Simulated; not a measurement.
**GaPNH (singlet): wB97M-V, B2PLYP over a scan of the distance Ga1–P2, cc-pVDZ**

How well do these functionals follow the top wave-function level for GaPNH (singlet) over a scan of the distance Ga1–P2?

Computed with an electronic-structure code, Gaussian basis. Level: cc-pVDZ, all electrons in the functionals, frozen cores in the correlation of double hybrids and RPA.

To be run: wB97M-V, B2PLYP, at 2.279 Å; 2.643 Å; 2.869 Å; 3.233 Å; 3.506 Å; 3.902 Å; 4.699 Å; 5.405 Å; 6.253 Å; 7.694 Å; 9.539 Å.

23 further runs of the same task are left out: 2 for a known fault of the program, 19 that didn't finish, 2 set aside as unsound or not needed.

## (1) The geometry

The geometry derives from a PBE0/def2-TZVP stationary point (not a proven minimum). One bond is set to the value named and the two fragments are kept rigid. No spin-orbit coupling is included. The filled d shell of Ga may be among the frozen orbitals whatever the setting's name suggests; the logs give the count.

4 atoms, charge 0, spin multiplicity 1.

Atoms are counted from 1 here; the program's logs count them from 0.

Bond lengths: Ga1–H4 1.712 Å, P2–N3 1.484 Å.

As a file:

```mol
GaHNP
  3D, bonds by distance, orders not assigned

  4  2  0  0  0  0  0  0  0  0999 V2000
    0.0000   -0.3534    2.0468 Ga  0  0
   -0.0000   -0.5147   -0.8174 P   0  0
    0.0000   -0.1539   -2.2567 N   0  0
   -0.0000    1.0220    1.0273 H   0  0
  1  4  8  0
  2  3  8  0
M  END
```

No dispersion term is added; wB97M-V holds VV10 nonlocal correlation.

The geometry shown and the zero of energy belong to the point 2.869 Å. The yardstick, UCCSD(T), and other wave-function levels (R restricted, U unrestricted, valence and pair active spaces) come from earlier runs.

## (2) wB97M-V, 2.279 Å

in.yaml reads:

```yaml
crystal:
  periodic: [false, false, false]
  atoms:
    - {symbol: Ga, position_ang: [-0.000001, -0.005852, 1.067623]}
    - {symbol: P, position_ang: [-0.000001, -0.133977, -1.207773]}
    - {symbol: N, position_ang: [0.000007, 0.226843, -2.647097]}
    - {symbol: H, position_ang: [0.000024, 1.369613, 0.048103]}
basis:
  gaussian: {orbitals: cc-pVDZ}
magnetization: {spin_polarized: true, initial_magnetization: 0}
hamiltonian: {xc: {name: wB97M-V}}
output: {forces: true, orbitals: {seedname: orbitals}}
```

Launch:

```bash
dft run in.yaml --threads 1 --pin off --events-out ev --progress --plain --max-ram 2393MiB
```

The program printed (excerpt; [...] marks lines left out):

```text
Functional definition: wB97M-V
  name "wB97M-V"
  cite "Mardirossian & Head-Gordon, J. Chem. Phys. 144, 214110 (2016) doi:10.1063/1.4952647"
  cite "Becke, J. Chem. Phys. 107, 8554 (1997) doi:10.1063/1.475007"
  cite "Vydrov & Van Voorhis, J. Chem. Phys. 133, 244103 (2010) doi:10.1063/1.3521275"
  # Of w^i u^j: cxij and so on, Table III.
[...]
  gx(w, u) = 1 - cx + cx01*u + cx10*w
  gss(w, u) = css00 + css04*u^4 + css10*w + css20*w^2 + css43*w^4*u^3
  gos(w, u) = cos00 + cos10*w + (cos20 + cos21*u)*w^2 + (cos60 + cos61*u)*w^6
[...]
      + integral(e_c_pw_mod_opposite_spin*gos(b97_w_opposite, b97_u_opposite)) + vv10(b, c)
695 factors; integrals over basis functions are off by at most 1.2e-3 eV
183 factors; integrals over basis functions are off by at most 7.5e-6 eV
[...]
mean field -63165.39771125 eV, -2321.2855508442 hartree, gradient 4.4e-5 eV, S^2 0.000000; 1 other end points of the search recorded, 0 dependent functions left out
[...]
reference -63165.39774513 eV, -2321.2855520892 hartree; 27, 27 occupied and 37, 37 virtual orbitals, 695 factors
Total energy: -63165.39774513 eV, -2321.2855520892 hartree
Atom 0 at    -0.000001    -0.005852     1.067623 Å, force    -0.000005    -0.111286     2.900810 eV/Å
Atom 1 at    -0.000001    -0.133977    -1.207773 Å, force    -0.000002    -0.222855    -1.310199 eV/Å
Atom 2 at     0.000007     0.226843    -2.647097 Å, force     0.000004     0.155720    -1.545973 eV/Å
Atom 3 at     0.000024     1.369613     0.048103 Å, force     0.000003     0.178422    -0.044638 eV/Å
Dipole moment:    -0.000003    -0.124455     0.580303 e Å
```

Wall time 8 s (1 thread of Intel Xeon 6975P-C, shared host); peak memory 0.3 GiB.

From the report: ⟨S²⟩ of the determinant 0.000 (pure singlet: 0.00).

## (3) wB97M-V, 2.643 Å

in.yaml reads:

```yaml
crystal:
  periodic: [false, false, false]
  atoms:
    - {symbol: Ga, position_ang: [0.000000, 0.002103, 1.208897]}
    - {symbol: P, position_ang: [-0.000003, -0.146486, -1.429923]}
    - {symbol: N, position_ang: [0.000005, 0.214334, -2.869247]}
    - {symbol: H, position_ang: [0.000027, 1.377568, 0.189377]}
basis:
  gaussian: {orbitals: cc-pVDZ}
magnetization: {spin_polarized: true, initial_magnetization: 0}
hamiltonian: {xc: {name: wB97M-V}}
output: {orbitals: {seedname: orbitals}}
```

Launched as before.

The program printed (excerpt; [...] marks lines left out):

```text
Functional definition: wB97M-V
  name "wB97M-V"
  cite "Mardirossian & Head-Gordon, J. Chem. Phys. 144, 214110 (2016) doi:10.1063/1.4952647"
  cite "Becke, J. Chem. Phys. 107, 8554 (1997) doi:10.1063/1.475007"
  cite "Vydrov & Van Voorhis, J. Chem. Phys. 133, 244103 (2010) doi:10.1063/1.3521275"
  # Of w^i u^j: cxij and so on, Table III.
[...]
  gx(w, u) = 1 - cx + cx01*u + cx10*w
[...]
694 factors; integrals over basis functions are off by at most 1.0e-3 eV
184 factors; integrals over basis functions are off by at most 9.6e-6 eV
[...]
mean field -63165.96166268 eV, -2321.3062756767 hartree, gradient 7.1e-5 eV, S^2 0.000000; 0 other end points of the search recorded, 0 dependent functions left out
reference -63165.96169755 eV, -2321.3062769584 hartree; 27, 27 occupied and 37, 37 virtual orbitals, 694 factors
Total energy: -63165.96169755 eV, -2321.3062769584 hartree
```

Wall time 7 s (1 thread of Intel Xeon 6975P-C, shared host); peak memory 0.3 GiB.

From the report: ⟨S²⟩ of the determinant 0.000 (pure singlet: 0.00).

## (4) wB97M-V, 2.869 Å

in.yaml reads:

```yaml
crystal:
  periodic: [false, false, false]
  atoms:
    - {symbol: Ga, position_ang: [0.000013, -0.353433, 2.046784]}
    - {symbol: P, position_ang: [-0.000005, -0.514710, -0.817362]}
    - {symbol: N, position_ang: [0.000032, -0.153890, -2.256686]}
    - {symbol: H, position_ang: [-0.000039, 1.022032, 1.027264]}
basis:
  gaussian: {orbitals: cc-pVDZ}
magnetization: {spin_polarized: true, initial_magnetization: 0}
hamiltonian: {xc: {name: wB97M-V}}
output: {orbitals: {seedname: orbitals}}
```

Launched as before.

The program printed (excerpt; [...] marks lines left out):

```text
Functional definition: wB97M-V
  name "wB97M-V"
  cite "Mardirossian & Head-Gordon, J. Chem. Phys. 144, 214110 (2016) doi:10.1063/1.4952647"
  cite "Becke, J. Chem. Phys. 107, 8554 (1997) doi:10.1063/1.475007"
  cite "Vydrov & Van Voorhis, J. Chem. Phys. 133, 244103 (2010) doi:10.1063/1.3521275"
  # Of w^i u^j: cxij and so on, Table III.
[...]
  gx(w, u) = 1 - cx + cx01*u + cx10*w
[...]
694 factors; integrals over basis functions are off by at most 1.0e-3 eV
184 factors; integrals over basis functions are off by at most 1.0e-5 eV
[...]
mean field -63166.07987307 eV, -2321.3106198287 hartree, gradient 1.9e-5 eV, S^2 0.000000; 0 other end points of the search recorded, 0 dependent functions left out
reference -63166.07990868 eV, -2321.3106211373 hartree; 27, 27 occupied and 37, 37 virtual orbitals, 694 factors
Total energy: -63166.07990868 eV, -2321.3106211373 hartree
```

It took 8 s on 1 thread of Intel Xeon 6975P-C, shared host; peak memory 0.3 GiB.

From the report: ⟨S²⟩ of the determinant 0.000 (pure singlet: 0.00).

## (5) wB97M-V, 3.233 Å

in.yaml reads:

```yaml
crystal:
  periodic: [false, false, false]
  atoms:
    - {symbol: Ga, position_ang: [0.000014, -0.343192, 2.228654]}
    - {symbol: P, position_ang: [-0.000006, -0.524951, -0.999232]}
    - {symbol: N, position_ang: [0.000031, -0.164131, -2.438556]}
    - {symbol: H, position_ang: [-0.000038, 1.032273, 1.209134]}
basis:
  gaussian: {orbitals: cc-pVDZ}
magnetization: {spin_polarized: true, initial_magnetization: 0}
hamiltonian: {xc: {name: wB97M-V}}
output: {forces: true, orbitals: {seedname: orbitals}}
```

The command is unchanged.

The program printed (excerpt; [...] marks lines left out):

```text
Functional definition: wB97M-V
  name "wB97M-V"
  cite "Mardirossian & Head-Gordon, J. Chem. Phys. 144, 214110 (2016) doi:10.1063/1.4952647"
  cite "Becke, J. Chem. Phys. 107, 8554 (1997) doi:10.1063/1.475007"
  cite "Vydrov & Van Voorhis, J. Chem. Phys. 133, 244103 (2010) doi:10.1063/1.3521275"
  # Of w^i u^j: cxij and so on, Table III.
[...]
  gx(w, u) = 1 - cx + cx01*u + cx10*w
[...]
Total energy: -63166.15490515 eV, -2321.3133772067 hartree
Atom 0 at     0.000014    -0.343192     2.228654 Å, force    -0.000008     0.198819    -0.153159 eV/Å
Atom 1 at    -0.000006    -0.524951    -0.999232 Å, force    -0.000010    -0.230963     0.398208 eV/Å
Atom 2 at     0.000031    -0.164131    -2.438556 Å, force     0.000012     0.146690    -0.490717 eV/Å
Atom 3 at    -0.000038     1.032273     1.209134 Å, force     0.000007    -0.114547     0.245668 eV/Å
Dipole moment:    -0.000011    -0.149057     0.669546 e Å
```

Run time: 7.5 s. Hardware: 1 thread of Intel Xeon 6975P-C, shared host; peak memory 0.3 GiB.

From the report: ⟨S²⟩ of the determinant 0.000 (pure singlet: 0.00).

From 2.869 Å: -1.7 kcal/mol.

## (6) wB97M-V, 3.506 Å

in.yaml reads:

```yaml
crystal:
  periodic: [false, false, false]
  atoms:
    - {symbol: Ga, position_ang: [0.000015, -0.335518, 2.364938]}
    - {symbol: P, position_ang: [-0.000007, -0.532625, -1.135516]}
    - {symbol: N, position_ang: [0.000030, -0.171805, -2.574840]}
    - {symbol: H, position_ang: [-0.000037, 1.039947, 1.345418]}
basis:
  gaussian: {orbitals: cc-pVDZ}
magnetization: {spin_polarized: true, initial_magnetization: 0}
hamiltonian: {xc: {name: wB97M-V}}
output: {forces: true, orbitals: {seedname: orbitals}}
```

Same command.

The program printed (excerpt; [...] marks lines left out):

```text
Functional definition: wB97M-V
  name "wB97M-V"
  cite "Mardirossian & Head-Gordon, J. Chem. Phys. 144, 214110 (2016) doi:10.1063/1.4952647"
  cite "Becke, J. Chem. Phys. 107, 8554 (1997) doi:10.1063/1.475007"
  cite "Vydrov & Van Voorhis, J. Chem. Phys. 133, 244103 (2010) doi:10.1063/1.3521275"
  # Of w^i u^j: cxij and so on, Table III.
[...]
  gx(w, u) = 1 - cx + cx01*u + cx10*w
[...]
Total energy: -63166.16856797 eV, -2321.3138793060 hartree
Atom 0 at     0.000015    -0.335518     2.364938 Å, force    -0.000009     0.214160    -0.190527 eV/Å
Atom 1 at    -0.000007    -0.532625    -1.135516 Å, force    -0.000011    -0.157117     0.442955 eV/Å
Atom 2 at     0.000030    -0.171805    -2.574840 Å, force     0.000011     0.125527    -0.454332 eV/Å
Atom 3 at    -0.000037     1.039947     1.345418 Å, force     0.000008    -0.182569     0.201904 eV/Å
Dipole moment:    -0.000011    -0.157484     0.639069 e Å
```

It took 7 s on 1 thread of Intel Xeon 6975P-C, shared host; peak memory 0.3 GiB.

From the report: ⟨S²⟩ of the determinant 0.000 (pure singlet: 0.00).

From 2.869 Å: -2.0 kcal/mol.

## (7) wB97M-V, 3.902 Å

in.yaml reads:

```yaml
crystal:
  periodic: [false, false, false]
  atoms:
    - {symbol: Ga, position_ang: [0.000016, -0.324386, 2.562625]}
    - {symbol: P, position_ang: [-0.000008, -0.543756, -1.333203]}
    - {symbol: N, position_ang: [0.000029, -0.182936, -2.772527]}
    - {symbol: H, position_ang: [-0.000036, 1.051079, 1.543105]}
basis:
  gaussian: {orbitals: cc-pVDZ}
magnetization: {spin_polarized: true, initial_magnetization: 0}
hamiltonian: {xc: {name: wB97M-V}}
output: {forces: true, orbitals: {seedname: orbitals}}
```

Same command.

The program printed (excerpt; [...] marks lines left out):

```text
Functional definition: wB97M-V
  name "wB97M-V"
  cite "Mardirossian & Head-Gordon, J. Chem. Phys. 144, 214110 (2016) doi:10.1063/1.4952647"
  cite "Becke, J. Chem. Phys. 107, 8554 (1997) doi:10.1063/1.475007"
  cite "Vydrov & Van Voorhis, J. Chem. Phys. 133, 244103 (2010) doi:10.1063/1.3521275"
  # Of w^i u^j: cxij and so on, Table III.
[...]
  gx(w, u) = 1 - cx + cx01*u + cx10*w
[...]
Total energy: -63166.16262357 eV, -2321.3136608535 hartree
Atom 0 at     0.000016    -0.324386     2.562625 Å, force    -0.000009     0.224693    -0.187798 eV/Å
Atom 1 at    -0.000008    -0.543756    -1.333203 Å, force    -0.000011    -0.101767     0.473513 eV/Å
Atom 2 at     0.000029    -0.182936    -2.772527 Å, force     0.000011     0.109838    -0.441345 eV/Å
Atom 3 at    -0.000036     1.051079     1.543105 Å, force     0.000009    -0.232763     0.155630 eV/Å
Dipole moment:    -0.000011    -0.167350     0.607731 e Å
```

Run time: 7 s. Hardware: 1 thread of Intel Xeon 6975P-C, shared host; peak memory 0.3 GiB.

From the report: ⟨S²⟩ of the determinant 0.000 (pure singlet: 0.00).

From 2.869 Å: -1.9 kcal/mol.

## (8) wB97M-V, 4.699 Å

in.yaml reads:

```yaml
crystal:
  periodic: [false, false, false]
  atoms:
    - {symbol: Ga, position_ang: [0.000018, -0.301983, 2.960495]}
    - {symbol: P, position_ang: [-0.000011, -0.566160, -1.731073]}
    - {symbol: N, position_ang: [0.000026, -0.205340, -3.170397]}
    - {symbol: H, position_ang: [-0.000034, 1.073482, 1.940975]}
basis:
  gaussian: {orbitals: cc-pVDZ}
magnetization: {spin_polarized: true, initial_magnetization: 0}
hamiltonian: {xc: {name: wB97M-V}}
output: {orbitals: {seedname: orbitals}}
```

The command is unchanged.

The program printed (excerpt; [...] marks lines left out):

```text
Functional definition: wB97M-V
  name "wB97M-V"
  cite "Mardirossian & Head-Gordon, J. Chem. Phys. 144, 214110 (2016) doi:10.1063/1.4952647"
  cite "Becke, J. Chem. Phys. 107, 8554 (1997) doi:10.1063/1.475007"
  cite "Vydrov & Van Voorhis, J. Chem. Phys. 133, 244103 (2010) doi:10.1063/1.3521275"
  # Of w^i u^j: cxij and so on, Table III.
[...]
  gx(w, u) = 1 - cx + cx01*u + cx10*w
[...]
697 factors; integrals over basis functions are off by at most 1.1e-3 eV
184 factors; integrals over basis functions are off by at most 1.2e-5 eV
[...]
mean field -63166.13581307 eV, -2321.3126755855 hartree, gradient 6.0e-5 eV, S^2 0.000000; 0 other end points of the search recorded, 0 dependent functions left out
reference -63166.13585407 eV, -2321.3126770925 hartree; 27, 27 occupied and 37, 37 virtual orbitals, 697 factors
Total energy: -63166.13585407 eV, -2321.3126770925 hartree
```

Run time: 5.5 s. Hardware: 1 thread of Intel Xeon 6975P-C, shared host; peak memory 0.3 GiB.

From the report: ⟨S²⟩ of the determinant 0.000 (pure singlet: 0.00).

From 2.869 Å: -1.3 kcal/mol.

## (9) wB97M-V, 5.405 Å

in.yaml reads:

```yaml
crystal:
  periodic: [false, false, false]
  atoms:
    - {symbol: Ga, position_ang: [0.000021, -0.282137, 3.312937]}
    - {symbol: P, position_ang: [-0.000013, -0.586005, -2.083515]}
    - {symbol: N, position_ang: [0.000024, -0.225185, -3.522839]}
    - {symbol: H, position_ang: [-0.000031, 1.093328, 2.293417]}
basis:
  gaussian: {orbitals: cc-pVDZ}
magnetization: {spin_polarized: true, initial_magnetization: 0}
hamiltonian: {xc: {name: wB97M-V}}
output: {forces: true, orbitals: {seedname: orbitals}}
```

Launched as before.

The program printed (excerpt; [...] marks lines left out):

```text
Functional definition: wB97M-V
  name "wB97M-V"
  cite "Mardirossian & Head-Gordon, J. Chem. Phys. 144, 214110 (2016) doi:10.1063/1.4952647"
  cite "Becke, J. Chem. Phys. 107, 8554 (1997) doi:10.1063/1.475007"
  cite "Vydrov & Van Voorhis, J. Chem. Phys. 133, 244103 (2010) doi:10.1063/1.3521275"
  # Of w^i u^j: cxij and so on, Table III.
[...]
  gx(w, u) = 1 - cx + cx01*u + cx10*w
[...]
Total energy: -63166.12333159 eV, -2321.3122168998 hartree
Atom 0 at     0.000021    -0.282137     3.312937 Å, force    -0.000009     0.255421    -0.176642 eV/Å
Atom 1 at    -0.000013    -0.586005    -2.083515 Å, force    -0.000012    -0.098841     0.465920 eV/Å
Atom 2 at     0.000024    -0.225185    -3.522839 Å, force     0.000012     0.108705    -0.455220 eV/Å
Atom 3 at    -0.000031     1.093328     2.293417 Å, force     0.000010    -0.265285     0.165943 eV/Å
Dipole moment:    -0.000011    -0.181881     0.578788 e Å
```

Run time: 6 s. Hardware: 1 thread of Intel Xeon 6975P-C, shared host; peak memory 0.3 GiB.

From the report: ⟨S²⟩ of the determinant 0.000 (pure singlet: 0.00).

From 2.869 Å: -1.0 kcal/mol.

## (10) wB97M-V, 6.253 Å

in.yaml reads:

```yaml
crystal:
  periodic: [false, false, false]
  atoms:
    - {symbol: Ga, position_ang: [0.000023, -0.258300, 3.736266]}
    - {symbol: P, position_ang: [-0.000016, -0.609843, -2.506844]}
    - {symbol: N, position_ang: [0.000021, -0.249023, -3.946168]}
    - {symbol: H, position_ang: [-0.000029, 1.117165, 2.716746]}
basis:
  gaussian: {orbitals: cc-pVDZ}
magnetization: {spin_polarized: true, initial_magnetization: 0}
hamiltonian: {xc: {name: wB97M-V}}
output: {orbitals: {seedname: orbitals}}
```

The command is unchanged.

The program printed (excerpt; [...] marks lines left out):

```text
Functional definition: wB97M-V
  name "wB97M-V"
  cite "Mardirossian & Head-Gordon, J. Chem. Phys. 144, 214110 (2016) doi:10.1063/1.4952647"
  cite "Becke, J. Chem. Phys. 107, 8554 (1997) doi:10.1063/1.475007"
  cite "Vydrov & Van Voorhis, J. Chem. Phys. 133, 244103 (2010) doi:10.1063/1.3521275"
  # Of w^i u^j: cxij and so on, Table III.
[...]
  gx(w, u) = 1 - cx + cx01*u + cx10*w
[...]
696 factors; integrals over basis functions are off by at most 1.1e-3 eV
184 factors; integrals over basis functions are off by at most 1.3e-5 eV
[...]
mean field -63166.11753129 eV, -2321.3120037427 hartree, gradient 2.7e-5 eV, S^2 0.000000; 0 other end points of the search recorded, 0 dependent functions left out
reference -63166.11757753 eV, -2321.3120054420 hartree; 27, 27 occupied and 37, 37 virtual orbitals, 696 factors
Total energy: -63166.11757753 eV, -2321.3120054420 hartree
```

Run time: 4.9 s. Hardware: 1 thread of Intel Xeon 6975P-C, shared host; peak memory 0.3 GiB.

From the report: ⟨S²⟩ of the determinant 0.000 (pure singlet: 0.00).

From 2.869 Å: -0.9 kcal/mol.

## (11) wB97M-V, 7.694 Å

in.yaml reads:

```yaml
crystal:
  periodic: [false, false, false]
  atoms:
    - {symbol: Ga, position_ang: [0.000028, -0.217793, 4.455627]}
    - {symbol: P, position_ang: [-0.000020, -0.650349, -3.226205]}
    - {symbol: N, position_ang: [0.000017, -0.289529, -4.665529]}
    - {symbol: H, position_ang: [-0.000024, 1.157672, 3.436107]}
basis:
  gaussian: {orbitals: cc-pVDZ}
magnetization: {spin_polarized: true, initial_magnetization: 0}
hamiltonian: {xc: {name: wB97M-V}}
output: {orbitals: {seedname: orbitals}}
```

Same command.

The program printed (excerpt; [...] marks lines left out):

```text
Functional definition: wB97M-V
  name "wB97M-V"
  cite "Mardirossian & Head-Gordon, J. Chem. Phys. 144, 214110 (2016) doi:10.1063/1.4952647"
  cite "Becke, J. Chem. Phys. 107, 8554 (1997) doi:10.1063/1.475007"
  cite "Vydrov & Van Voorhis, J. Chem. Phys. 133, 244103 (2010) doi:10.1063/1.3521275"
  # Of w^i u^j: cxij and so on, Table III.
[...]
  gx(w, u) = 1 - cx + cx01*u + cx10*w
[...]
696 factors; integrals over basis functions are off by at most 1.1e-3 eV
184 factors; integrals over basis functions are off by at most 1.4e-5 eV
[...]
mean field -63166.11569528 eV, -2321.3119362705 hartree, gradient 1.8e-5 eV, S^2 0.000000; 0 other end points of the search recorded, 0 dependent functions left out
reference -63166.11574620 eV, -2321.3119381420 hartree; 27, 27 occupied and 37, 37 virtual orbitals, 696 factors
Total energy: -63166.11574620 eV, -2321.3119381420 hartree
```

Run time: 4.6 s. Hardware: 1 thread of Intel Xeon 6975P-C, shared host; peak memory 0.29 GiB.

From the report: ⟨S²⟩ of the determinant 0.000 (pure singlet: 0.00).

From 2.869 Å: -0.8 kcal/mol.

## (12) wB97M-V, 9.539 Å

in.yaml reads:

```yaml
crystal:
  periodic: [false, false, false]
  atoms:
    - {symbol: Ga, position_ang: [0.000034, -0.165931, 5.376668]}
    - {symbol: P, position_ang: [-0.000026, -0.702212, -4.147246]}
    - {symbol: N, position_ang: [0.000011, -0.341392, -5.586570]}
    - {symbol: H, position_ang: [-0.000018, 1.209534, 4.357148]}
basis:
  gaussian: {orbitals: cc-pVDZ}
magnetization: {spin_polarized: true, initial_magnetization: 0}
hamiltonian: {xc: {name: wB97M-V}}
output: {orbitals: {seedname: orbitals}}
```

Launched as before.

The program printed (excerpt; [...] marks lines left out):

```text
Functional definition: wB97M-V
  name "wB97M-V"
  cite "Mardirossian & Head-Gordon, J. Chem. Phys. 144, 214110 (2016) doi:10.1063/1.4952647"
  cite "Becke, J. Chem. Phys. 107, 8554 (1997) doi:10.1063/1.475007"
  cite "Vydrov & Van Voorhis, J. Chem. Phys. 133, 244103 (2010) doi:10.1063/1.3521275"
  # Of w^i u^j: cxij and so on, Table III.
[...]
  gx(w, u) = 1 - cx + cx01*u + cx10*w
[...]
696 factors; integrals over basis functions are off by at most 1.1e-3 eV
184 factors; integrals over basis functions are off by at most 1.5e-5 eV
[...]
mean field -63166.11557545 eV, -2321.3119318669 hartree, gradient 1.3e-5 eV, S^2 0.000000; 0 other end points of the search recorded, 0 dependent functions left out
reference -63166.11562994 eV, -2321.3119338693 hartree; 27, 27 occupied and 37, 37 virtual orbitals, 696 factors
Total energy: -63166.11562994 eV, -2321.3119338693 hartree
```

Wall time 4.5 s (1 thread of Intel Xeon 6975P-C, shared host); peak memory 0.29 GiB.

From the report: ⟨S²⟩ of the determinant 0.000 (pure singlet: 0.00).

From 2.869 Å: -0.8 kcal/mol.

## (13) B2PLYP, 2.279 Å

in.yaml reads:

```yaml
crystal:
  periodic: [false, false, false]
  atoms:
    - {symbol: Ga, position_ang: [-0.000001, -0.005852, 1.067623]}
    - {symbol: P, position_ang: [-0.000001, -0.133977, -1.207773]}
    - {symbol: N, position_ang: [0.000007, 0.226843, -2.647097]}
    - {symbol: H, position_ang: [0.000024, 1.369613, 0.048103]}
basis:
  gaussian: {orbitals: cc-pVDZ}
magnetization: {spin_polarized: true, initial_magnetization: 0}
hamiltonian: {xc: {name: B2PLYP}}
correlation: {electrons: outside_noble_gas}
```

The command is unchanged.

The program printed (excerpt; [...] marks lines left out):

```text
Functional definition: B2PLYP
  name "B2PLYP"
  cite "Grimme, J. Chem. Phys. 124, 034108 (2006) doi:10.1063/1.2148954"
  cite "Becke, Phys. Rev. A 38, 3098 (1988) doi:10.1103/PhysRevA.38.3098"
  cite "Lee, Yang & Parr, Phys. Rev. B 37, 785 (1988) doi:10.1103/PhysRevB.37.785"
[...]
695 factors; integrals over basis functions are off by at most 1.2e-3 eV
[...]
mean field -63149.59775408 eV, -2320.7049131276 hartree, gradient 1.2e-6 eV, S^2 0.000000; 6 other end points of the search recorded, 0 dependent functions left out
20 core orbitals not correlated: weight in the atoms' cores, before any rotation towards them, 0.985 or more for the frozen orbitals, at most 0.014 for the correlated occupied ones
reference -63149.59787867 eV, -2320.7049177062 hartree; 7, 7 occupied and 37, 37 virtual orbitals, 695 factors
second order -12.64724422 eV of doubles, -0.00000000 eV of singles
Total energy: -63153.01263461 eV, -2320.8304076724 hartree
```

Wall time 4.5 s (1 thread of Intel Xeon 6975P-C, shared host).

From the report: ⟨S²⟩ of the determinant 0.000 (pure singlet: 0.00).

[end of part 1 of 2]
